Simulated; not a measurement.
ZrTaC2, 4 atoms in the cell. Symmetry: R-3m, No. 166, trigonal system. Conventional cell: a = 3.233 Å, b = 3.233 Å, c = 15.919 Å, α = 90.00°, β = 90.00°, γ = 120.00°. Around Ta (site symmetry -3m) lie 6 C at 2.25 Å. Zr (site symmetry -3m) has 6 C at 2.33 Å as nearest neighbours. C (site symmetry 3m) is surrounded by 3 Ta at 2.25 Å and 3 Zr at 2.33 Å. The cell comes from a database or a generator and needn't be the stable form of this composition.

```yaml
Program: an electronic-structure code
Task: relaxation of cell and atoms
Functional: PBEsol
Potentials_or_basis: built-in PAW
Cutoff: "420 eV (not typed: the program's choice for these potentials)"
k_mesh: 10 × 10 × 10
Occupations: fermi-dirac, width 0.05 eV
Spin: no spin polarisation
Target_pressure_GPa: 0
```

Potentials or basis: built-in PAW.

The run is started by

```console
$ dft run input.yaml --threads 2 --pin off --max-ram 5632MiB --backend cpu --events-out ev --progress --plain --runs-dir out
```

Hardware: 2 threads of Arm Neoverse V2, on a shared host.

Problem. How long does it take, and how much memory?

Solution. Wall time 21 s on 2 threads of Arm Neoverse V2, on a shared host, peak memory 0.42 GiB. Counts: scf iterations 35, plane waves 923, k points 116, bands 21, ion steps 7.
